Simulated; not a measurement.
# C3H9AlO: single points with varied inputs, part 2 of 2

Gaussian basis; the settings change from run to run. The steps go on from the part before.

## (8) PBE/def2-SVP

This run has charge -1, multiplicity 2, coordinates scaled by 1.25, D3(BJ) dispersion.

Input file in.yaml:

```yaml
crystal:
  periodic: [false, false, false]
  atoms:
    - {symbol: C, position_ang: [-1.482702, 0.276346, 1.515340]}
    - {symbol: C, position_ang: [0.190794, 0.256658, 0.591530]}
    - {symbol: C, position_ang: [1.022390, -1.459974, 0.679691]}
    - {symbol: Al, position_ang: [-0.002318, 1.127390, -1.691105]}
    - {symbol: O, position_ang: [1.287273, 0.302653, -3.167153]}
    - {symbol: H, position_ang: [-2.368562, -0.612141, 0.967574]}
    - {symbol: H, position_ang: [-2.078235, 1.507030, 1.491212]}
    - {symbol: H, position_ang: [-1.329572, -0.078682, 2.830262]}
    - {symbol: H, position_ang: [1.019074, 1.153871, 1.229474]}
    - {symbol: H, position_ang: [0.247285, -2.420292, 0.088844]}
    - {symbol: H, position_ang: [2.232589, -1.480015, 0.047604]}
    - {symbol: H, position_ang: [1.220302, -1.849814, 1.979112]}
    - {symbol: H, position_ang: [-1.267261, 2.568091, -2.223447]}
    - {symbol: H, position_ang: [1.292821, 0.672503, -4.303063]}
basis:
  gaussian: {orbitals: def2-SVP}
total_charge: -1
magnetization: {spin_polarized: true, initial_magnetization: 1}
hamiltonian: {xc: {name: PBE}, dispersion: d3bj}
```

Command:

```sh
$ dft run in.yaml --threads 4 --pin off --events-out ev --progress --plain --max-ram 10444MiB
```

The log of the run:

```text
Functional definition: PBE
  name "PBE"
  cite "Perdew, Burke & Ernzerhof, Phys. Rev. Lett. 77, 3865 (1996) doi:10.1103/PhysRevLett.77.3865"
  parent pbe
  parameter kappa = 0.804
  parameter beta = 0.06672455060314922
  exchange = pbe_x(kappa = kappa, mu = beta*pi^2/3)
  correlation = pbe_c(beta = beta)
1332 factors; their error is unknown
mean field evaluation 1: about -11871.7663 eV, gradient 2.9e1 eV
mean field evaluation 2: about -11800.1629 eV, gradient 1.1e2 eV
mean field evaluation 4: about -11876.1000 eV, gradient 6.3e0 eV
mean field evaluation 8: about -11876.3904 eV, gradient 5.2e-1 eV
mean field evaluation 16: about -11876.3248 eV, gradient 5.2e-3 eV
mean field evaluation 32: about -11873.9596 eV, gradient 8.3e0 eV
mean field -11876.32477662 eV, -436.4468854786 hartree, gradient 1.4e-5 eV, S^2 0.755666; 6 other end points of the search recorded, 0 dependent functions left out
reference -11876.32482694 eV, -436.4468873280 hartree; 25, 24 occupied and 94, 95 virtual orbitals, 1332 factors
Total energy: -11876.60499524 eV, -436.4571833232 hartree
```

It took 3.3 s on 4 threads of AMD EPYC 7B13, shared host.

⟨S²⟩ 0.756.

## (9) B3LYP5/aug-pcseg-2

Options: multiplicity 3, atoms shaken by 0.15 Å, density fitting with def2-universal-jkfit, a grid of angular degree 11, a point charge of 2.00 e beside it.

Input file in.yaml:

```yaml
crystal:
  periodic: [false, false, false]
  atoms:
    - {symbol: C, position_ang: [-1.179462, 0.252293, 1.337966]}
    - {symbol: C, position_ang: [0.058198, 0.214122, 0.386234]}
    - {symbol: C, position_ang: [0.851561, -1.139090, 0.646587]}
    - {symbol: Al, position_ang: [0.048075, 1.005908, -1.240955]}
    - {symbol: O, position_ang: [1.138845, 0.017885, -2.598205]}
    - {symbol: H, position_ang: [-1.698076, -0.749808, 0.640552]}
    - {symbol: H, position_ang: [-1.781944, 1.027567, 1.241530]}
    - {symbol: H, position_ang: [-1.160561, -0.050606, 2.184544]}
    - {symbol: H, position_ang: [0.891357, 0.985358, 1.020097]}
    - {symbol: H, position_ang: [0.171617, -2.181039, -0.201709]}
    - {symbol: H, position_ang: [1.697428, -1.203351, 0.089395]}
    - {symbol: H, position_ang: [1.061898, -1.520851, 1.682299]}
    - {symbol: H, position_ang: [-0.997750, 1.836494, -2.012211]}
    - {symbol: H, position_ang: [1.080344, 0.550285, -3.197813]}
basis:
  gaussian: {orbitals: aug-pcseg-2, fitting: {mean_field: def2-universal-jkfit}, final_grid: {core_spheres: 5, valence_spheres: 4, degree: 11}, point_charges: [{charge: 2.00, position_ang: [5.395, -0.684, 0.205]}]}
magnetization: {spin_polarized: true, initial_magnetization: 2}
hamiltonian: {xc: {name: B3LYP5}}
```

Same command.

The log of the run:

```text
Functional definition: B3LYP5
  name "B3LYP5"
  cite "Stephens, Devlin, Chabalowski & Frisch, J. Phys. Chem. 98, 11623 (1994) doi:10.1021/j100096a001"
  cite "Becke, Phys. Rev. A 38, 3098 (1988) doi:10.1103/PhysRevA.38.3098"
  cite "Lee, Yang & Parr, Phys. Rev. B 37, 785 (1988) doi:10.1103/PhysRevB.37.785"
  cite "Vosko, Wilk & Nusair, Can. J. Phys. 58, 1200 (1980) doi:10.1139/p80-159"
  parameter a0 = 0.2
  parameter ax = 0.72
  parameter ac = 0.81
  exchange = (1 - a0 - ax)*slater_x + ax*b88_x + a0*exact_x
  correlation = (1 - ac)*vwn5_c + ac*lyp_c
592 factors; integrals over basis functions are off by at most 1.3e0 eV
mean field evaluation 1: about -11875.6734 eV, gradient 7.3e1 eV
mean field evaluation 2: about -11717.2034 eV, gradient 1.7e2 eV
mean field evaluation 4: about -11871.9164 eV, gradient 6.9e1 eV
mean field evaluation 8: about -11901.0757 eV, gradient 1.6e1 eV
mean field evaluation 16: about -11902.4996 eV, gradient 7.1e-1 eV
mean field evaluation 32: about -11902.6396 eV, gradient 3.0e0 eV
mean field -11902.68434254 eV, -437.4155816593 hartree, gradient 2.4e-5 eV, S^2 2.016466; 9 other end points of the search recorded, 0 dependent functions left out
reference -11902.68508957 eV, -437.4156091121 hartree; 25, 23 occupied and 416, 418 virtual orbitals, 592 factors
Total energy: -11902.68508957 eV, -437.4156091121 hartree
```

Run time: 45 s. Hardware: 4 threads of AMD EPYC 7B13, shared host; peak memory 1.6 GiB.

⟨S²⟩ 2.016.

## (10) B2GP-PLYP/def2-mTZVPP

Set apart from the defaults: density fitting with def2-universal-jkfit.

Input file in.yaml:

```yaml
crystal:
  periodic: [false, false, false]
  atoms:
    - {symbol: C, position_ang: [-1.186162, 0.221076, 1.212272]}
    - {symbol: C, position_ang: [0.152635, 0.205326, 0.473224]}
    - {symbol: C, position_ang: [0.817912, -1.167980, 0.543753]}
    - {symbol: Al, position_ang: [-0.001855, 0.901912, -1.352884]}
    - {symbol: O, position_ang: [1.029819, 0.242122, -2.533722]}
    - {symbol: H, position_ang: [-1.894850, -0.489713, 0.774059]}
    - {symbol: H, position_ang: [-1.662588, 1.205624, 1.192970]}
    - {symbol: H, position_ang: [-1.063658, -0.062946, 2.264210]}
    - {symbol: H, position_ang: [0.815259, 0.923097, 0.983579]}
    - {symbol: H, position_ang: [0.197828, -1.936234, 0.071075]}
    - {symbol: H, position_ang: [1.786071, -1.184012, 0.038084]}
    - {symbol: H, position_ang: [0.976242, -1.479851, 1.583290]}
    - {symbol: H, position_ang: [-1.013809, 2.054473, -1.778758]}
    - {symbol: H, position_ang: [1.034257, 0.538002, -3.442450]}
basis:
  gaussian: {orbitals: def2-mTZVPP, fitting: {mean_field: def2-universal-jkfit}}
hamiltonian: {xc: {name: B2GP-PLYP}}
output: {forces: true}
```

The command is unchanged.

The log of the run:

```text
Functional definition: B2GP-PLYP
  name "B2GP-PLYP"
  cite "Karton, Tarnopolsky, Lamère, Schatz & Martin, J. Phys. Chem. A 112, 12868 (2008) doi:10.1021/jp801805p"
  cite "Becke, Phys. Rev. A 38, 3098 (1988) doi:10.1103/PhysRevA.38.3098"
  cite "Lee, Yang & Parr, Phys. Rev. B 37, 785 (1988) doi:10.1103/PhysRevB.37.785"
  parameter a = 0.65
  parameter c = 0.36
  exchange = (1 - a)*b88_x + a*exact_x
  correlation = (1 - c)*lyp_c + c*(mp2_os + mp2_ss)
592 factors; integrals over basis functions are off by at most 8.8e-1 eV
mean field evaluation 1: about -11878.2330 eV, gradient 6.2e1 eV
mean field evaluation 2: about -11878.2331 eV, gradient 6.2e1 eV
mean field evaluation 4: about -11885.8224 eV, gradient 6.0e0 eV
mean field evaluation 8: about -11885.8930 eV, gradient 1.0e-1 eV
mean field evaluation 16: about -11885.8930 eV, gradient 5.7e-6 eV
mean field -11885.89302143 eV, -436.7985119898 hartree, gradient 5.7e-6 eV, S^2 0.000000; 0 other end points of the search recorded, 0 dependent functions left out
9 core orbitals not correlated: weight in the atoms' cores, before any rotation towards them, 1.000 or more for the frozen orbitals, at most 0.000 for the correlated occupied ones
reference -11885.89315790 eV, -436.7985170050 hartree; 15, 15 occupied and 124, 124 virtual orbitals, 592 factors
second order -22.97973158 eV of doubles, -0.00000000 eV of singles
the calculation of the forces begins
Total energy: -11894.16586127 eV, -437.1025332464 hartree
Atom 0 at    -1.186162     0.221076     1.212272 Å, force    -0.233322    -0.027229     0.170228 eV/Å
Atom 1 at     0.152635     0.205326     0.473224 Å, force     0.152847     0.223338    -0.024140 eV/Å
Atom 2 at     0.817912    -1.167980     0.543753 Å, force     0.104435    -0.265300     0.052896 eV/Å
Atom 3 at    -0.001855     0.901912    -1.352884 Å, force    -0.340504     0.284878     0.083807 eV/Å
Atom 4 at     1.029819     0.242122    -2.533722 Å, force     0.191285    -0.139556    -0.142405 eV/Å
Atom 5 at    -1.894850    -0.489713     0.774059 Å, force     0.087963     0.080752     0.041934 eV/Å
Atom 6 at    -1.662588     1.205624     1.192970 Å, force     0.058902    -0.110523     0.013230 eV/Å
Atom 7 at    -1.063658    -0.062946     2.264210 Å, force    -0.011209     0.038604    -0.135814 eV/Å
Atom 8 at     0.815259     0.923097     0.983579 Å, force    -0.079419    -0.111180    -0.020366 eV/Å
Atom 9 at     0.197828    -1.936234     0.071075 Å, force     0.065797     0.096251     0.049459 eV/Å
Atom 10 at     1.786071    -1.184012     0.038084 Å, force    -0.106434     0.006202     0.066482 eV/Å
Atom 11 at     0.976242    -1.479851     1.583290 Å, force    -0.018338     0.046167    -0.131623 eV/Å
Atom 12 at    -1.013809     2.054473    -1.778758 Å, force     0.112238    -0.129103     0.057601 eV/Å
Atom 13 at     1.034257     0.538002    -3.442450 Å, force     0.015761     0.006698    -0.081286 eV/Å
Dipole moment:    -0.056048     0.113477    -0.058764 e Å
```

It took 3.5 s on 4 threads of AMD EPYC 7B13, shared host.

Largest force 0.452 eV/Å, dipole 0.67 D.

## (11) The runs in one table

```csv
level,charge,multiplicity,geometry,functions,energy (eV),time
r2SCAN0/def2-SVPD,0,3,shaken,179,-11877.654,11 s
wB97M-V/6-31++G**,0,1,shaken,153,-11897.148,4.2 s
B2PLYP/aug-pcseg-2,0,1,relaxed,441,-11898.085,43 s
r2SCAN50/aug-pcseg-2,0,1,relaxed,441,-11900.639,11 s
LC-wPBE/STO-3G,0,3,"relaxed, point charge",38,-11742.775,1.9 s
HSE06/STO-3G,0,1,relaxed,38,-11747.163,1.1 s
PBE/def2-SVP,-1,2,scaled,119,-11876.605,3.3 s
B3LYP5/aug-pcseg-2,0,3,"shaken, point charge",441,-11902.685,45 s
B2GP-PLYP/def2-mTZVPP,0,1,relaxed,148,-11894.166,3.5 s
```

## (12) Results

This closing draws on all 2 parts.

| quantity | value |
| --- | --- |
| runs | 9 |
| quickest | HSE06/STO-3G, 1.1 s |
| slowest | B3LYP5/aug-pcseg-2, 45 s |
| spread of total energies, same state and geometry | 153.5 eV |
| dipole, same state and geometry | 0.64 to 0.70 D |

**Reading.** Run time spans a factor of 39, from HSE06/STO-3G to B3LYP5/aug-pcseg-2. The jobs differ in tasks and options as well as level. The totals spread over 153 eV; they can't be compared across methods or bases. At the PBE0-D4/def2-TZVP geometry and in the same state, runs without warnings or point charges leave forces up to 0.74 eV/Å (r2SCAN50/aug-pcseg-2). At that geometry and state the dipole changes by 10 % between the lowest and highest value.
